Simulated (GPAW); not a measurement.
Runs of GPAW 26.7.0 on HfCuGe2. It takes space group P4/nmm (No. 129, tetragonal). Conventional cell: a = 3.765 Å, b = 3.765 Å, c = 9.075 Å, α = 90.00°, β = 90.00°, γ = 90.00°. Around Hf (site symmetry 4mm) lie 8 Ge at 2.78 to 2.86 Å and 4 Cu at 3.04 Å. Around Ge (site symmetry 4mm) lie 4 Cu at 2.46 Å and 4 Hf at 2.78 Å. Ge (site symmetry -4m2) is surrounded by 4 Ge at 2.66 Å and 4 Hf at 2.86 Å. Cu (site symmetry -4m2) has 4 Ge at 2.46 Å and 4 Cu at 2.66 Å as nearest neighbours. The cell comes from a database or a generator and needn't be the stable form of this composition.

| task | level | potentials or basis | U | k mesh | band path | band points | pressure (GPa) | largest force (eV/Å) |
| --- | --- | --- | --- | --- | --- | --- | --- | --- |
| band structure | PBEsol+U | PAW data sets generated in the run's folder for this functional, pw | Cu d U = 3 eV | 5 × 5 × 2 | GXMGZRAZ,XR,MA | 100 | -1.4 | 0.11 |
| single point | PBEsol | PAW data sets generated in the run's folder for this functional, pw | - | 7 × 7 × 3 | - | - | -1.3 | 0.25 |
| band structure | PBEsol | PAW data sets generated in the run's folder for this functional, pw | - | 5 × 5 × 2 | GXMGZRAZ,XR,MA | 100 | -1.5 | 0.14 |
| band structure | PBEsol+U | PAW data sets generated in the run's folder for this functional, pw | Cu d U = 4 eV | 5 × 5 × 2 | GXMGZRAZ,XR,MA | 100 | -1.4 | 0.10 |
| band structure | PBEsol+U | PAW data sets generated in the run's folder for this functional, pw | Cu d U = 6 eV | 5 × 5 × 2 | GXMGZRAZ,XR,MA | 100 | -1.3 | 0.12 |
| band structure | PBEsol+U | PAW data sets generated in the run's folder for this functional, pw | Cu d U = 1 eV | 5 × 5 × 2 | GXMGZRAZ,XR,MA | 100 | -1.5 | (b) |
| band structure | PBEsol+U | PAW data sets generated in the run's folder for this functional, pw | Cu d U = 2 eV | 5 × 5 × 2 | GXMGZRAZ,XR,MA | 100 | -1.5 | 0.12 |
| band structure | r2SCAN | GPAW PAW data sets (gpaw-data 1.2.1), pw | - | 5 × 5 × 2 | GXMGZRAZ,XR,MA | 80 | 0.7 | (a) |
| band structure | PBEsol+U | PAW data sets generated in the run's folder for this functional, pw | Cu d U = 8 eV | 5 × 5 × 2 | GXMGZRAZ,XR,MA | 100 | -1.2 | 0.15 |

Alike in all rows: no spin polarisation; cell as given; cutoff (eV) 600; smearing fermi-dirac 0.05 eV.

Q: Estimate the missing entries.

A: (a) 0.09; (b) 0.13.

Caveats: with these Cu and Au data sets, volumes or pressures lay over 1.5 % or 2 GPa off other programs in two to four cells of ten; U without spin polarisation on a metal has little footing (some runs); the U is typed as a test and isn't derived for this compound (some runs); the PAW data sets were made with another functional, which shifts forces and pressure a little (some runs).

Not every run made on this cell is shown here.

Wall times with 8 atoms in the input: PBEsol single point, 2 min; PBEsol+U band structure (6 runs), 4.2 to 4.4 min each; PBEsol band structure, 4.4 min; r2SCAN band structure, 16 min. They ran on one thread of Arm Neoverse V2 or Intel Xeon 6975P-C (Granite Rapids). This isn't a like-for-like benchmark. The hosts were shared, so the times are rough.
